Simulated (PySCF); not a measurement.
# CsH: changing the method

Aim: see what other levels and later steps give for CsH.

Program: PySCF 2.14.0. Level of theory: method and basis as typed in the scripts. These are calculated values, not measurements.

8 further runs of the same task are left out: 1 for a known fault of the program, 5 that didn't finish, 2 set aside as unsound or not needed.

**1. The starting structure**

CsH: 2 atoms, charge 0, spin multiplicity 1.

Bond lengths: Cs1–H2 2.525 Å.

**2. The base run**

Contents of input.py:

```python
from pyscf import gto, dft

mol = gto.M(
    atom='Cs 0 0 0; H 0 0 2.525',
    basis='jorge-tzp-dkh',
    charge=0,
    spin=0,
    verbose=4,
)
mf = dft.RKS(mol, xc='lda,vwn')
mf = mf.sfx2c1e()
mf.kernel()
mf.nuc_grad_method().kernel()
mf.dip_moment()
print('orbital energies (hartree):', mf.mo_energy[..., max(0, mol.nelec[1]-3):mol.nelec[0]+3].round(4))
```

The run is started by

```console
$ python input.py
```

The program printed:

```text
PySCF version 2.14.0

[INPUT] verbose = 4
[INPUT] num. atoms = 2
[INPUT] num. electrons = 56
[INPUT] charge = 0
[INPUT] spin (= nelec alpha-beta = 2S) = 0
[INPUT] symmetry False subgroup None
[INPUT] Mole.unit = angstrom
[INPUT] Symbol           X                Y                Z      unit          X                Y                Z       unit  Magmom
[INPUT]  1 Cs     0.000000000000   0.000000000000   0.000000000000 AA    0.000000000000   0.000000000000   0.000000000000 Bohr   0.0
[INPUT]  2 H      0.000000000000   0.000000000000   2.525000000000 AA    0.000000000000   0.000000000000   4.771558464527 Bohr   0.0

nuclear repulsion = 11.5266323170693
number of shells = 25
number of NR pGTOs = 131
number of NR cGTOs = 65
basis = jorge-tzp-dkh
ecp = {}

******** <class 'pyscf.x2c.sfx2c1e.sfX2C1eRKS'> ********
method = sfX2C1eRKS
initial guess = minao
damping factor = 0
level_shift factor = 0
DIIS = <class 'pyscf.scf.diis.CDIIS'>
diis_start_cycle = 1
diis_space = 8
diis_damp = 0
SCF conv_tol = 1e-09
SCF conv_tol_grad = None
SCF max_cycles = 50
direct_scf = True
direct_scf_tol = 1e-13
XC library pyscf.dft.libxc version 7.0.0
    S. Lehtola, C. Steigemann, M. J.T. Oliveira, and M. A.L. Marques.,  SoftwareX 7, 1–5 (2018)
XC functionals = lda,vwn
    P. A. M. Dirac.,  Math. Proc. Cambridge Philos. Soc. 26, 376 (1930)
    F. Bloch.,  Z. Phys. 57, 545 (1929)
    S. H. Vosko, L. Wilk, and M. Nusair.,  Can. J. Phys. 58, 1200 (1980)
radial grids:
    Treutler-Ahlrichs [JCP 102, 346 (1995); DOI:10.1063/1.469408] (M4) radial grids

becke partition: Becke, JCP 88, 2547 (1988); DOI:10.1063/1.454033
pruning grids: <function nwchem_prune>
grids dens level: 3
symmetrized grids: False
atomic radii adjust function: <function treutler_atomic_radii_adjust>
small_rho_cutoff = 0

******** <class 'pyscf.x2c.sfx2c1e.SpinFreeX2CHelper'> ********
approx = 1e
xuncontract = 1
Set gradient conv threshold to 3.16228e-05
Initial guess from minao.
tot grids = 33520
init E= -7773.54864068553
  HOMO = -0.26225255248468  LUMO = -0.0999734903421361  gap/eV = 4.41584
cycle= 1 E= -7775.53520848615  delta_E= -1.99  |g|= 0.398  |ddm|= 2.99
  HOMO = -0.0460941446051431  LUMO = 0.0201567247156378  gap/eV = 1.80278
cycle= 2 E= -7775.1689394188  delta_E= 0.366  |g|= 0.561  |ddm|= 2.74
  HOMO = -0.186813345725807  LUMO = -0.0452867408480326  gap/eV = 3.85114
cycle= 3 E= -7775.5523985532  delta_E= -0.383  |g|= 0.23  |ddm|= 2.73
  HOMO = -0.139469859903207  LUMO = -0.0457520010982813  gap/eV = 2.55019
cycle= 4 E= -7775.57703591215  delta_E= -0.0246  |g|= 0.0881  |ddm|= 0.474
  HOMO = -0.11345703172018  LUMO = -0.0420484519920516  gap/eV = 1.94313
cycle= 5 E= -7775.58269003848  delta_E= -0.00565  |g|= 0.0267  |ddm|= 0.294
  HOMO = -0.112611074861946  LUMO = -0.0442978825068678  gap/eV = 1.85890
cycle= 6 E= -7775.58295903648  delta_E= -0.000269  |g|= 0.00825  |ddm|= 0.0619
  HOMO = -0.110709048008203  LUMO = -0.0445659369250366  gap/eV = 1.79985
cycle= 7 E= -7775.58301616076  delta_E= -5.71e-05  |g|= 0.00262  |ddm|= 0.0443
  HOMO = -0.111572177209442  LUMO = -0.0449402246359836  gap/eV = 1.81315
cycle= 8 E= -7775.58302083661  delta_E= -4.68e-06  |g|= 0.000759  |ddm|= 0.012
  HOMO = -0.111447418876946  LUMO = -0.0449622230129405  gap/eV = 1.80915
cycle= 9 E= -7775.58302136915  delta_E= -5.33e-07  |g|= 9.04e-05  |ddm|= 0.00277
  HOMO = -0.111432262742114  LUMO = -0.0449614786853716  gap/eV = 1.80876
cycle= 10 E= -7775.58302137595  delta_E= -6.8e-09  |g|= 1.2e-05  |ddm|= 0.000333
  HOMO = -0.11142939593032  LUMO = -0.044960521374247  gap/eV = 1.80871
cycle= 11 E= -7775.58302137608  delta_E= -1.27e-10  |g|= 1.47e-06  |ddm|= 3.85e-05
  HOMO = -0.111428200863712  LUMO = -0.0449601287669568  gap/eV = 1.80869
Extra cycle  E= -7775.58302137607  delta_E= 5.46e-12  |g|= 3.44e-06  |ddm|= 1.74e-05
converged SCF energy = -7775.58302137607

******** <class 'pyscf.grad.rks.Gradients'> for <class 'pyscf.x2c.sfx2c1e.sfX2C1eRKS'> ********
unit = Eh/Bohr
grid_response = False
--------------- sfX2C1eRKS gradients ---------------
         x                y                z
0 Cs    -0.0000000000     0.0000000000    -0.0037722319
1 H     0.0000000000    -0.0000000000     0.0037795245
----------------------------------------------
Dipole moment(X, Y, Z, Debye): -0.00000,  0.00000, -7.41100
orbital energies (hartree): [-0.4928 -0.4859 -0.1114 -0.045   0.023   0.1856]
```

Run time: 7.9 s. Hardware: 1 thread, shared host.

Base result: E(SCF) = -7775.583021 Eh, 11 cycles, μ = 7.41 D, gradient on the second atom 0.0038 Eh/bohr.

The bond length is a typed value, not an optimised one.

**3. MP2 (RHF)**

Edit 1 changes step after the SCF: gradient → mp2; SCF type: RKS → RHF; functional: lda,vwn → none (Hartree–Fock); frozen orbitals: none → 18.

input.py, as its differences from that of step 2:

```diff
@@ -1,2 +1,2 @@
-from pyscf import gto, dft
+from pyscf import gto, scf, mp
 
@@ -9,6 +9,6 @@
 )
-mf = dft.RKS(mol, xc='lda,vwn')
+mf = scf.RHF(mol)
 mf = mf.sfx2c1e()
 mf.kernel()
-mf.nuc_grad_method().kernel()
+mp.MP2(mf, frozen=18).kernel()
 mf.dip_moment()
```

The run is started by

```console
$ python input.py
```

The program printed:

```text
[... 20 set-up lines left out, the same as in an earlier log ...]
******** <class 'pyscf.x2c.sfx2c1e.sfX2C1eRHF'> ********
method = sfX2C1eRHF
[... 18 set-up lines left out, the same as in an earlier log ...]
init E= -7777.38995739088
  HOMO = -0.254948692339672  LUMO = -0.052412380791127  gap/eV = 5.51129
cycle= 1 E= -7779.58311881414  delta_E= -2.19  |g|= 0.242  |ddm|= 2.09
  HOMO = -0.171992455231833  LUMO = 0.0153458354609173  gap/eV = 5.09773
cycle= 2 E= -7779.60312542548  delta_E= -0.02  |g|= 0.0684  |ddm|= 0.664
  HOMO = -0.212244476441259  LUMO = 0.0148799098757388  gap/eV = 6.18037
cycle= 3 E= -7779.60422349452  delta_E= -0.0011  |g|= 0.0114  |ddm|= 0.168
  HOMO = -0.216480037860001  LUMO = 0.014958150370044  gap/eV = 6.29775
cycle= 4 E= -7779.60431513125  delta_E= -9.16e-05  |g|= 0.00289  |ddm|= 0.0412
  HOMO = -0.215673853658704  LUMO = 0.0150442777892597  gap/eV = 6.27816
cycle= 5 E= -7779.6043295157  delta_E= -1.44e-05  |g|= 0.000681  |ddm|= 0.0179
  HOMO = -0.215256358577276  LUMO = 0.0150506553752843  gap/eV = 6.26697
cycle= 6 E= -7779.60433055999  delta_E= -1.04e-06  |g|= 0.000108  |ddm|= 0.00527
  HOMO = -0.215222305387339  LUMO = 0.0150484423557864  gap/eV = 6.26599
cycle= 7 E= -7779.60433058132  delta_E= -2.13e-08  |g|= 2.03e-05  |ddm|= 0.00097
  HOMO = -0.215217541051241  LUMO = 0.0150474718703699  gap/eV = 6.26583
cycle= 8 E= -7779.60433058192  delta_E= -6.05e-10  |g|= 4.12e-06  |ddm|= 0.000208
  HOMO = -0.215218790499779  LUMO = 0.0150473132974445  gap/eV = 6.26586
Extra cycle  E= -7779.60433058193  delta_E= -1e-11  |g|= 1.28e-06  |ddm|= 2.79e-05
converged SCF energy = -7779.60433058193

******** <class 'pyscf.mp.mp2.RMP2'> ********
nocc = 10, nmo = 47
frozen orbitals 18
E(RMP2) = -7779.82073314134  E_corr = -0.216402559405404
E(SCS-RMP2) = -7779.81377659539  E_corr = -0.209446013456249
E_corr(same-spin) = -0.0579658359579641
E_corr(oppo-spin) = -0.15843672344744
Dipole moment(X, Y, Z, Debye): -0.00000,  0.00000, -9.31452
orbital energies (hartree): [-0.6695 -0.6625 -0.2152  0.015   0.0921  0.4032]
```


Outcome: E(SCF) = -7779.604331 Eh, 8 cycles, E(MP2) − E(SCF) = -0.21640 Eh, μ = 9.31 D (of the SCF density).

(Part 1 of 4 ends here.)
